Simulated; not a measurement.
# Rb5Hg19: one candidate structure

Where does Rb5Hg19 go from the start given, structure listed in a database for this formula (I4/m, No. 87)?

Method: DFT PBE, scalar-relativistic, plane waves, PAW.

1 further run of the same task is left out (it didn't finish).

## (1) Starting point

Symmetry: I4/m, No. 87, tetragonal system. The conventional cell has a = 11.845 Å, b = 11.845 Å, c = 10.888 Å, α = 90.00°, β = 90.00°, γ = 90.00°. Rb (site symmetry 4/m) is surrounded by 16 Hg at 3.79 to 4.05 Å. Around Rb (site symmetry m) lie 17 Hg at 3.71 to 4.14 Å. Hg (site symmetry 1) has 5 Hg at 2.99 to 3.15 Å as nearest neighbours. Hg (site symmetry -4) is surrounded by 4 Hg at 3.02 Å. Hg (site symmetry 1) has 6 Hg at 3.06 to 3.28 Å as nearest neighbours. Hg (site symmetry 4/m) has 8 Hg at 3.28 Å as nearest neighbours.

As a file:

```cif
data_structure
_symmetry_space_group_name_H-M 'P 1'
_symmetry_Int_Tables_number 1
_cell_length_a 9.9894
_cell_length_b 9.9894
_cell_length_c 9.9894
_cell_angle_alpha 107.279
_cell_angle_beta 107.279
_cell_angle_gamma 113.952
_cell_volume 763.81
loop_
_atom_site_label
_atom_site_type_symbol
_atom_site_fract_x
_atom_site_fract_y
_atom_site_fract_z
_atom_site_occupancy
Rb1 Rb 0.50000 0.50000 0.00000 1
Rb2 Rb 0.88301 0.67780 0.56080 1
Rb3 Rb 0.32220 0.88301 0.20521 1
Rb4 Rb 0.67780 0.11699 0.79479 1
Rb5 Rb 0.11699 0.32220 0.43920 1
Hg1 Hg 0.33985 0.75082 0.81647 1
Hg2 Hg 0.93435 0.52338 0.18353 1
Hg3 Hg 0.52338 0.33985 0.58903 1
Hg4 Hg 0.75000 0.25000 0.50000 1
Hg5 Hg 0.25000 0.75000 0.50000 1
Hg6 Hg 0.95248 0.86074 0.25187 1
Hg7 Hg 0.70060 0.95248 0.09173 1
Hg8 Hg 0.86074 0.60887 0.90827 1
Hg9 Hg 0.60887 0.70060 0.74813 1
Hg10 Hg 0.04752 0.13926 0.74813 1
Hg11 Hg 0.29940 0.04752 0.90827 1
Hg12 Hg 0.13926 0.39113 0.09173 1
Hg13 Hg 0.39113 0.29940 0.25187 1
Hg14 Hg 0.00000 0.00000 0.00000 1
Hg15 Hg 0.75082 0.93435 0.41097 1
Hg16 Hg 0.47662 0.66015 0.41097 1
Hg17 Hg 0.06565 0.47662 0.81647 1
Hg18 Hg 0.66015 0.24918 0.18353 1
Hg19 Hg 0.24918 0.06565 0.58903 1
```

## (2) Quick check of gap, pressure and forces

Contents of input.yaml:

```yaml
crystal:
  lattice:
    - [-5.9223938844, 5.9223938844, 5.4441661125]
    - [5.9223938844, -5.9223938844, 5.4441661125]
    - [5.9223938844, 5.9223938844, -5.4441661125]
  atoms:
    - { symbol: Rb, position: [0.5, 0.5, 0.0] }
    - { symbol: Rb, position: [0.88300942, 0.67779519, 0.56080461] }
    - { symbol: Rb, position: [0.32220481, 0.88300942, 0.20521424] }
    - { symbol: Rb, position: [0.67779519, 0.11699057, 0.79478576] }
    - { symbol: Rb, position: [0.11699057, 0.32220481, 0.43919539] }
    - { symbol: Hg, position: [0.33985434, 0.75082295, 0.81647223] }
    - { symbol: Hg, position: [0.93435072, 0.52338211, 0.18352777] }
    - { symbol: Hg, position: [0.52338211, 0.33985434, 0.58903139] }
    - { symbol: Hg, position: [0.75, 0.25, 0.5] }
    - { symbol: Hg, position: [0.25, 0.75, 0.5] }
    - { symbol: Hg, position: [0.95247647, 0.86074311, 0.25187399] }
    - { symbol: Hg, position: [0.70060248, 0.95247647, 0.09173336] }
    - { symbol: Hg, position: [0.86074311, 0.60886912, 0.90826664] }
    - { symbol: Hg, position: [0.60886912, 0.70060248, 0.74812601] }
    - { symbol: Hg, position: [0.04752353, 0.13925689, 0.74812601] }
    - { symbol: Hg, position: [0.29939752, 0.04752353, 0.90826664] }
    - { symbol: Hg, position: [0.13925689, 0.39113088, 0.09173336] }
    - { symbol: Hg, position: [0.39113088, 0.29939752, 0.25187399] }
    - { symbol: Hg, position: [0.0, 0.0, 0.0] }
    - { symbol: Hg, position: [0.75082295, 0.93435072, 0.41096861] }
    - { symbol: Hg, position: [0.47661789, 0.66014566, 0.41096861] }
    - { symbol: Hg, position: [0.06564928, 0.47661789, 0.81647223] }
    - { symbol: Hg, position: [0.66014566, 0.24917705, 0.18352777] }
    - { symbol: Hg, position: [0.24917705, 0.06564928, 0.58903139] }
basis:
  ecutwfc: 420
kpoints:
  mp_grid: { grid: [2, 2, 2] }
hamiltonian:
  xc: pbe
scf:
  occupations: { method: gaussian, width: 0.1 }
  lower_state_search: "off"
output:
  forces: true
  stress: true
  eigenvalues: true
```

Launch:

```bash
> dft run input.yaml --threads 8 --pin off --max-ram 20480MiB --backend cpu --events-out ev --progress --plain --runs-dir out
```

The log of the run (excerpt; [...] marks lines left out):

```text
[...]
SCF converged after 8 iterations
Free energy (F): -278797.640171 eV
[...]
E sigma→0 (E₀):  -278797.612319 eV
Entropy (-TS):   -0.055704 eV (-2.321 meV/atom)
Fermi energy:    9.944162 eV
[...]
--- Forces (eV/Å), atoms counted from 1 ---
  atom   1  Rb    -0.00000000     0.00000000     0.00000000
  atom   2  Rb    -0.03964552     0.01099351     0.00000000
  atom   3  Rb     0.01099351     0.03964552     0.00000000
  atom   4  Rb    -0.01099351    -0.03964552     0.00000000
  atom   5  Rb     0.03964552    -0.01099351    -0.00000000
  atom   6  Hg     0.01241683    -0.03331669     0.07229582
  atom   7  Hg    -0.01241683     0.03331669     0.07229582
  atom   8  Hg    -0.03331669    -0.01241683     0.07229582
[...]
--- Stress (GPa, compression-positive) ---
        0.729759      -0.000000       0.000000
        0.000000       0.729759       0.000000
        0.000000       0.000000       0.545476
  P = ⅓ Tr σ = 0.6683 GPa (6.683 kbar)
--- Band table (eV) ---
[...]
```

Run time: 7.6 s. Hardware: 8 threads of Intel Xeon Platinum 8488C (Sapphire Rapids), shared host; peak memory 3.1 GiB.

From the probe: pressure 0.7 GPa, largest force 0.08 eV/Å, gap on this mesh none (metal). By this gap the next run takes a mesh of 6×6×6.

## (3) Relaxing cell and atoms

input.yaml, as its differences from that of step 2:

```diff
@@ -33,3 +33,3 @@
 kpoints:
-  mp_grid: { grid: [2, 2, 2] }
+  mp_grid: { grid: [6, 6, 6] }
 hamiltonian:
@@ -38,3 +38,2 @@
   occupations: { method: gaussian, width: 0.1 }
-  lower_state_search: "off"
 output:
@@ -43 +42,6 @@
   eigenvalues: true
+relax:
+  adjacent_minimum: "off"
+  f_tol: 0.01
+  max_steps: 80
+  cell: { stress_tol: 0.05 }
```

Launch:

```bash
> dft run input.yaml --threads 8 --pin off --max-ram 20480MiB --backend cpu --events-out ev --progress --plain --runs-dir out
```

The log of the run:

```text
Warning: RAYON_NUM_THREADS=8 ignored (pool sized by the plan → 8); use --threads N
Engine: dft, x86_64-unknown-linux-gnu
Pseudopotentials: kind: paw
Pseudopotential: Rb, paw, valence charge 9, recommended cutoff 420 eV (normal), Rb.paw
Pseudopotential: Hg, paw, valence charge 20, recommended cutoff 420 eV (normal), Hg.paw
Functional definition: PBE
  parameter kappa = 0.804
  parameter beta = 0.06672455060314922
  exchange = pbe_x(kappa = kappa, mu = beta*pi^2/3)
  correlation = pbe_c(beta = beta)
Crystal: 24 atoms, lattice volume = 763.811 Å³
Basis set: ecut = 420 eV, 14963 PW (Γ), exchange–correlation on 144×144×144 points (8 copies of the dense FFT grid, shifted against one another)
Bands: 255, of which v1, the nominal top of the filled ones, is band 213 counted from 1 (212 counted from 0)
Symmetry: 8 space group operations
Space group: I4/m (ITA 87), of the structure as read, at distance tolerance 9.1e-5 Å
k-points: 36 of 216
Non-local potential: Rb, projectors of the file, l = 0: 3, l = 1: 2, l = 2: 2
Non-local potential: Hg, projectors of the file, l = 0: 3, l = 1: 2, l = 2: 2, l = 3: 1
PAW form: soft (Blöchl's): semilocal exchange-correlation on the pseudo side does not see the compensation charge
PAW one-centre angular grid: Rb, 110 points (default); XC on 64 Gauss nodes
PAW one-centre angular grid: Hg, 590 points (default); XC on 64 Gauss nodes
Initial density: superposition of atomic densities (neutral atoms: chi_scale 0, normalization atom), corrected by the library's trained network
Initial wavefunctions: pseudopotential atomic-orbital guess
Functional: x = pbe(κ = 0.804, μ = 0.2195149727645171), c = pbe(β = 0.06672455060314922)
SCF iter   1: F=—  HF=-278797.523543 eV  |F-HF|=—  |Δ(HF+E_count)|=         —  Δρ=1.68e-3  dr2=7.71e-2  ethr=1.77e-3  ⟨swp⟩=5.2  Hψ=30469  notcnv=0  defer=578
preconditioner: auto → LDOS  [metal: Δε(μ)=0.013 eV  Ē_g=10.438 eV  σ=0.100 eV  W_gap=0.07  n_scr=192 (ndim 8)  ℏωp=21.8 eV  f_vac=0.062  D(μ)=8.25/eV (n_scr^D=42)  β→1.0]
SCF iter   2: F=—  HF=-278797.527644 eV  |F-HF|=—  |Δ(HF+E_count)|=   4.10e-3  Δρ=1.36e-3  dr2=1.61e-2  ethr=1.81e-5  ⟨swp⟩=2.7  Hψ=15120  notcnv=0  defer=623
SCF iter   3: F=—  HF=-278797.525683 eV  |F-HF|=—  |Δ(HF+E_count)|=   1.96e-3  Δρ=8.03e-4  dr2=6.01e-3  ethr=3.79e-6  ⟨swp⟩=2.0  Hψ=14978  notcnv=0  defer=623
SCF iter   4: F=—  HF=-278797.524199 eV  |F-HF|=—  |Δ(HF+E_count)|=   1.48e-3  Δρ=2.67e-4  dr2=8.96e-4  ethr=1.42e-6  ⟨swp⟩=2.0  Hψ=12160  notcnv=0  defer=623
SCF iter   5: F=—  HF=-278797.523977 eV  |F-HF|=—  |Δ(HF+E_count)|=   2.22e-4  Δρ=8.57e-5  dr2=7.68e-5  ethr=2.11e-7  ⟨swp⟩=2.0  Hψ=12202  notcnv=0  defer=623
SCF iter   6: F=—  HF=-278797.523874 eV  |F-HF|=—  |Δ(HF+E_count)|=   1.03e-4  Δρ=1.52e-5  dr2=2.64e-6  ethr=1.81e-8  ⟨swp⟩=2.0  Hψ=12198  notcnv=0  defer=623
SCF iter   7: F=-278797.523874 eV  HF=-278797.523874 eV  |F-HF|=1.62e-8  |Δ(HF+E_count)|=   3.36e-7  Δρ=2.76e-6  dr2=8.18e-8  ethr=2.35e-11  ⟨swp⟩=10.9  Hψ=53501  notcnv=0
SCF 1 converged in 7 iterations: F = -278797.523874 eV  dr2 = 8.18e-8
relax step   1: F+E_penalty+E_count = -278797.52387384 eV  Δ(F+E_penalty+E_count) = +0.000e0 eV  max|allowed force component| = 2.151e-2 eV/Å  Δτ_max = 0.0000 Å  P = +1.125 GPa  Ω = 763.811 Å³  (7 SCF iters, dr2 threshold 1.00e-7 eV, accepted)
[... 13 lines left out ...]
relax step   2: F+E_penalty+E_count = -278797.65592040 eV  Δ(F+E_penalty+E_count) = -1.320e-1 eV  max|allowed force component| = 1.606e-2 eV/Å  Δτ_max = 0.0089 Å  P = +0.560 GPa  Ω = 789.450 Å³  energy of the carried Pulay correction = -4.788e-3 eV  (6 SCF iters, dr2 threshold 2.40e-6 eV, accepted)
[... 11 lines left out ...]
relax step   3: F+E_penalty+E_count = -278797.70878419 eV  Δ(F+E_penalty+E_count) = -5.286e-2 eV  max|allowed force component| = 5.484e-3 eV/Å  Δτ_max = 0.0184 Å  P = +0.088 GPa  Ω = 816.927 Å³  energy of the carried Pulay correction = -9.747e-3 eV  (6 SCF iters, dr2 threshold 8.85e-7 eV, accepted)
[... 12 lines left out ...]
relax step   4: F+E_penalty+E_count = -278797.71320155 eV  Δ(F+E_penalty+E_count) = -4.417e-3 eV  max|allowed force component| = 8.599e-3 eV/Å  Δτ_max = 0.0260 Å  P = +0.005 GPa  Ω = 822.556 Å³  energy of the carried Pulay correction = -1.074e-2 eV  (7 SCF iters, dr2 threshold 3.26e-8 eV, accepted)
[... 13 lines left out ...]
relax step   5: F+E_penalty+E_count = -278797.71339482 eV  Δ(F+E_penalty+E_count) = -1.933e-4 eV  max|allowed force component| = 1.612e-3 eV/Å  Δτ_max = 0.0082 Å  P = -0.008 GPa  Ω = 823.311 Å³  energy of the carried Pulay correction = -1.087e-2 eV  (8 SCF iters, accepted)
[... 11 lines left out ...]
relax step   6: F+E_penalty+E_count = -278797.72219246 eV  Δ(F+E_penalty+E_count) = -8.798e-3 eV  max|allowed force component| = 1.631e-3 eV/Å  Δτ_max = 0.0000 Å  P = -0.018 GPa  Ω = 823.311 Å³  stress off target by 1.92e-2 GPa  SCF on the basis re-selected at this cell (its energy is not comparable with the rows above)  (7 SCF iters)
basis re-selected at this cell: Δ(F+E_penalty+E_count) = -8.798e-3 eV, ΔP = -0.011 GPa vs the last step (what re-selecting the basis moved, of the pressure what is left beyond the Pulay correction that the steps carried, after the strain that the cell walked since its last selection, with what the two solves' SCF thresholds leave and, on support functions, any second-order correction that the steps lacked; it is no measure of the basis error at this ecutwfc). This SCF's stress stands 1.92e-2 GPa from its target on what of the cell is left free (relax.cell.stress_tol is 5.00e-2 GPa) and its largest allowed force component is 1.63e-3 eV/Å (relax.f_tol is 1.00e-2 eV/Å): within both
SCF converged after 7 iterations
Free energy (F): -278797.722192 eV
Harris-Foulkes:  -278797.722192 eV  (|F-HF|=1.75e-10)
Internal energy: -278797.680954 eV  (E = F + TS)
E sigma→0 (E₀):  -278797.701573 eV
Entropy (-TS):   -0.041238 eV (-1.718 meV/atom)
Fermi energy:    9.110396 eV
--- Per-component energies (eV) ---
  E_band       = -9821.144172
  E_kinetic    = 12448.002952
  E_local      = -68255.996377  (includes V_loc(G=0)·N_el)
  E_nonlocal   = 2235.255119
  E_hartree    = 29014.427961
  E_xc         = -4843.445619
  E_vxc        = -5669.116424  (∫ρ·V_xc dr)
  E_paw        = -202046.283573  (= ΣΔE_a)
  E_vpaw       = -8608.162295  (= ΣTr[D̂ρ^β])
  E_aug_tail   = 0.017593  (compensation charges beyond the density's cutoff)
  E_ewald      = -47349.659011
  E_smearing   = -0.041238  (= −TS)
  E_closure    = -0.000000  (closes the sum)
  Σ components = -278797.722192   (vs F -278797.722192, Δ=0.00e0)
--- Forces (eV/Å), atoms counted from 1 ---
  atom   1  Rb     0.00000000    -0.00000000     0.00000000
  atom   2  Rb    -0.00053459    -0.00035749     0.00000000
  atom   3  Rb    -0.00035749     0.00053459     0.00000000
  atom   4  Rb     0.00035749    -0.00053459     0.00000000
  atom   5  Rb     0.00053459     0.00035749     0.00000000
  atom   6  Hg     0.00063348    -0.00112399     0.00163130
  atom   7  Hg    -0.00063348     0.00112399     0.00163130
  atom   8  Hg    -0.00112399    -0.00063348     0.00163130
  atom   9  Hg     0.00000000     0.00000000     0.00000000
  atom  10  Hg     0.00000000     0.00000000     0.00000000
  atom  11  Hg    -0.00027694     0.00054525     0.00062680
  atom  12  Hg     0.00054525     0.00027694     0.00062680
  atom  13  Hg    -0.00054525    -0.00027694     0.00062680
  atom  14  Hg     0.00027694    -0.00054525     0.00062680
  atom  15  Hg     0.00027694    -0.00054525    -0.00062680
  atom  16  Hg    -0.00054525    -0.00027694    -0.00062680
  atom  17  Hg     0.00054525     0.00027694    -0.00062680
  atom  18  Hg    -0.00027694     0.00054525    -0.00062680
  atom  19  Hg    -0.00000000     0.00000000     0.00000000
  atom  20  Hg     0.00112399     0.00063348     0.00163130
  atom  21  Hg     0.00112399     0.00063348    -0.00163130
  atom  22  Hg     0.00063348    -0.00112399    -0.00163130
  atom  23  Hg    -0.00063348     0.00112399    -0.00163130
  atom  24  Hg    -0.00112399    -0.00063348    -0.00163130
  max |Σ_I F_I| component: 1.30e-17 eV/Å
--- Stress (GPa, compression-positive) ---
       -0.019194      -0.000000       0.000000
        0.000000      -0.019194       0.000000
        0.000000      -0.000000      -0.016719
  P = ⅓ Tr σ = -0.0184 GPa (-0.184 kbar)
--- Band table (eV; the first three rows and the last of 36) ---
  k-point 0: bands = ["-105.9693", "-105.9693", "-105.8572", "-105.8572", "-105.8572", "-105.8572", "-105.8568", "-105.8568", "-105.8568", "-105.8568", "-105.8415", "-105.8414", "-105.8413", "-105.8413", "-105.8413", "-105.8413", "-105.8412", "-105.8412", "-105.7530", "-54.4311", "-54.4311", "-54.3996", "-54.3996", "-54.3995", "-54.3995", "-54.3044", "-54.3040", "-54.3040", "-54.3040", "-54.3037", "-54.3037", "-54.3030", "-54.3030", "-54.3030", "-54.3027", "-54.3022", "-54.3022", "-54.3003", "-54.3001", "-54.3001", "-54.2975", "-54.2975", "-54.2971", "-54.2962", "-54.2962", "-54.2933", "-54.2919", "-54.2913", "-54.2907", "-54.2907", "-54.2904", "-54.2904", "-54.2863", "-54.2858", "-54.2832", "-54.2832", "-54.2812", "-54.2771", "-54.2771", "-54.2767", "-54.2747", "-54.2745", "-54.2745", "-54.2745", "-54.2733", "-54.2719", "-54.2712", "-54.2687", "-54.2687", "-54.2685", "-54.2685", "-54.2678", "-54.2668", "-54.1989", "-54.1989", "-54.1862", "-18.9884", "-18.8416", "-18.8414", "-18.8410", "-18.8410", "-3.1035", "-3.1031", "-3.1031", "-2.9859", "-2.9841", "-2.9676", "-2.9674", "-2.9674", "-2.9653", "-2.9653", "-2.9628", "-2.9620", "-2.9610", "-2.9563", "-2.9563", "1.5357", "1.5550", "1.5568", "1.6188", "1.6311", "1.6550", "1.6550", "1.6850", "1.6875", "1.6875", "1.7315", "1.7405", "1.7446", "1.7446", "1.7546", "1.7605", "1.7639", "1.7639", "1.7725", "1.7978", "1.7978", "1.8010", "1.8132", "1.8132", "1.8412", "1.8517", "1.8567", "1.8605", "1.9173", "1.9199", "1.9199", "1.9510", "1.9510", "1.9897", "2.0057", "2.0222", "2.0222", "2.0620", "2.0898", "2.0964", "2.1133", "2.1133", "2.1575", "2.1588", "2.1588", "2.1763", "2.1850", "2.1970", "2.1985", "2.1985", "2.2258", "2.2258", "2.2347", "2.3132", "2.3192", "2.3305", "2.3305", "2.3638", "2.3997", "2.4006", "2.4006", "2.4158", "2.4158", "2.4167", "2.4281", "2.4542", "2.4950", "2.5225", "2.5225", "2.5324", "2.5523", "2.5523", "2.5680", "2.5907", "2.6051", "2.6051", "2.6069", "2.6402", "2.6468", "2.6950", "2.6950", "2.7118", "2.7372", "2.7379", "2.7573", "2.7919", "2.8240", "2.8240", "2.8470", "2.8470", "2.8546", "2.8799", "2.9135", "2.9135", "2.9501", "2.9567", "3.8760", "4.0167", "4.0696", "4.0696", "4.0765", "4.2171", "4.2378", "4.2378", "5.4445", "5.4445", "5.7547", "6.2703", "6.9455", "7.3188", "7.4705", "7.7680", "7.8822", "7.8822", "8.1059", "8.5046", "8.5046", "8.5970", "9.3927", "9.3927", "9.6147", "10.5121", "10.5121", "10.5314", "10.7555", "10.7752", "10.9761", "11.0740", "11.0740", "11.1255", "11.6172", "11.6172", "11.7185", "11.8170", "11.8650", "11.8650", "11.9293", "12.2166", "12.3919", "12.9906", "13.1141", "13.1141", "13.1340", "13.1340", "13.7691", "13.9258", "13.9258", "13.9304", "13.9500", "13.9500", "14.0587", "14.0929", "14.2007", "14.5581", "14.7041", "14.8523", "14.8575", "14.8575", "14.8611"]
[... 3 lines left out ...]
--- Relaxed structure (5 steps of the walk, 5 accepted, 1 SCFs on fresh bases) ---
  F+E_penalty+E_count = -278797.72219246 eV   max|allowed force component| = 1.631e-3 eV/Å   (the final SCF, on the basis selected at the relaxed cell)
  cell:  # Å, volume = 823.3110 Å³
    - [-6.126643537916085, 6.126643537916085, 5.483510879299459]
    - [6.126643537916085, -6.126643537916085, 5.483510879299459]
    - [6.126643537916085, 6.126643537916085, -5.483510879299459]
  atoms:
    - { symbol: Rb, position: [0.5, 0.5, -2.9367195410796684e-20] }
    - { symbol: Rb, position: [0.8798702843743167, 0.6768005807862632, 0.5566708651605798] }
    - { symbol: Rb, position: [0.32319941921373685, 0.8798702843743167, 0.20306970358805357] }
    - { symbol: Rb, position: [0.676800580786263, 0.12012971562568328, 0.7969302964119463] }
    - { symbol: Rb, position: [0.12012971562568335, 0.323199419213737, 0.44332913483942027] }
    - { symbol: Hg, position: [0.34427821446148, 0.7524953743700572, 0.8167526977359093] }
    - { symbol: Hg, position: [0.935742676634148, 0.5275255167255707, 0.1832473022640908] }
    - { symbol: Hg, position: [0.5275255167255708, 0.34427821446148, 0.5917828400914229] }
    - { symbol: Hg, position: [0.75, 0.25000000000000006, 0.5] }
    - { symbol: Hg, position: [0.25000000000000006, 0.75, 0.5] }
    - { symbol: Hg, position: [0.9583033357735045, 0.8664652278888757, 0.253260052299083] }
    - { symbol: Hg, position: [0.7050432834744216, 0.9583033357735045, 0.09183810788462879] }
    - { symbol: Hg, position: [0.8664652278888757, 0.6132051755897927, 0.9081618921153715] }
    - { symbol: Hg, position: [0.6132051755897927, 0.7050432834744215, 0.7467399477009171] }
    - { symbol: Hg, position: [0.041696664226495705, 0.13353477211112452, 0.7467399477009171] }
    - { symbol: Hg, position: [0.29495671652557875, 0.04169666422649576, 0.9081618921153715] }
    - { symbol: Hg, position: [0.1335347721111245, 0.3867948244102074, 0.09183810788462882] }
    - { symbol: Hg, position: [0.3867948244102074, 0.29495671652557864, 0.253260052299083] }
    - { symbol: Hg, position: [1.221024118857187e-17, 1.2194222718347799e-17, -2.936719541079711e-20] }
    - { symbol: Hg, position: [0.7524953743700572, 0.935742676634148, 0.4082171599085774] }
    - { symbol: Hg, position: [0.4724744832744293, 0.6557217855385202, 0.4082171599085773] }
    - { symbol: Hg, position: [0.06425732336585216, 0.4724744832744293, 0.8167526977359093] }
    - { symbol: Hg, position: [0.6557217855385202, 0.24750462562994274, 0.18324730226409075] }
    - { symbol: Hg, position: [0.2475046256299429, 0.06425732336585213, 0.5917828400914229] }
```

It took 6.8 min on 8 threads of Intel Xeon Platinum 8488C (Sapphire Rapids), shared host; peak memory 9 GiB.

The steps of the relaxation:

| step | energy from step 1 (eV/cell) | largest force component (eV/Å) | pressure (GPa) | volume (Å³) |
| --- | --- | --- | --- | --- |
| 1 | 0.0000 | 0.0215 | 1.12 | 763.81 |
| 2 | -0.1320 | 0.0161 | 0.56 | 789.45 |
| 3 | -0.1849 | 0.0055 | 0.09 | 816.93 |
| 4 | -0.1893 | 0.0086 | 0.01 | 822.56 |
| 5 | -0.1895 | 0.0016 | -0.01 | 823.31 |
| 6 | -0.1983 | 0.0016 | -0.02 | 823.31 |

Step 1 is the start. Step 6 repeats the geometry before it on a plane-wave basis chosen anew for that cell, so its energy need not be comparable with the rows above.

|  | before | after | change |
| --- | --- | --- | --- |
| a (Å) | 9.989 | 10.254 | +2.6 % |
| b (Å) | 9.989 | 10.254 | +2.6 % |
| c (Å) | 9.989 | 10.254 | +2.6 % |
| α (°) | 107.28 | 106.62 | -0.6 % |
| β (°) | 107.28 | 106.62 | -0.6 % |
| γ (°) | 113.95 | 115.34 | +1.2 % |
| volume (Å³/atom) | 31.83 | 34.30 | +7.8 % |
| shortest distance (Å) | 2.986 | 3.071 | +2.9 % |
| space group (0.01 Å) | I4/m | I4/m | same |

Forces and stress were held to the start's 8 operations: a distortion of lower symmetry was not tested.

(Part 1 of 2 ends here.)
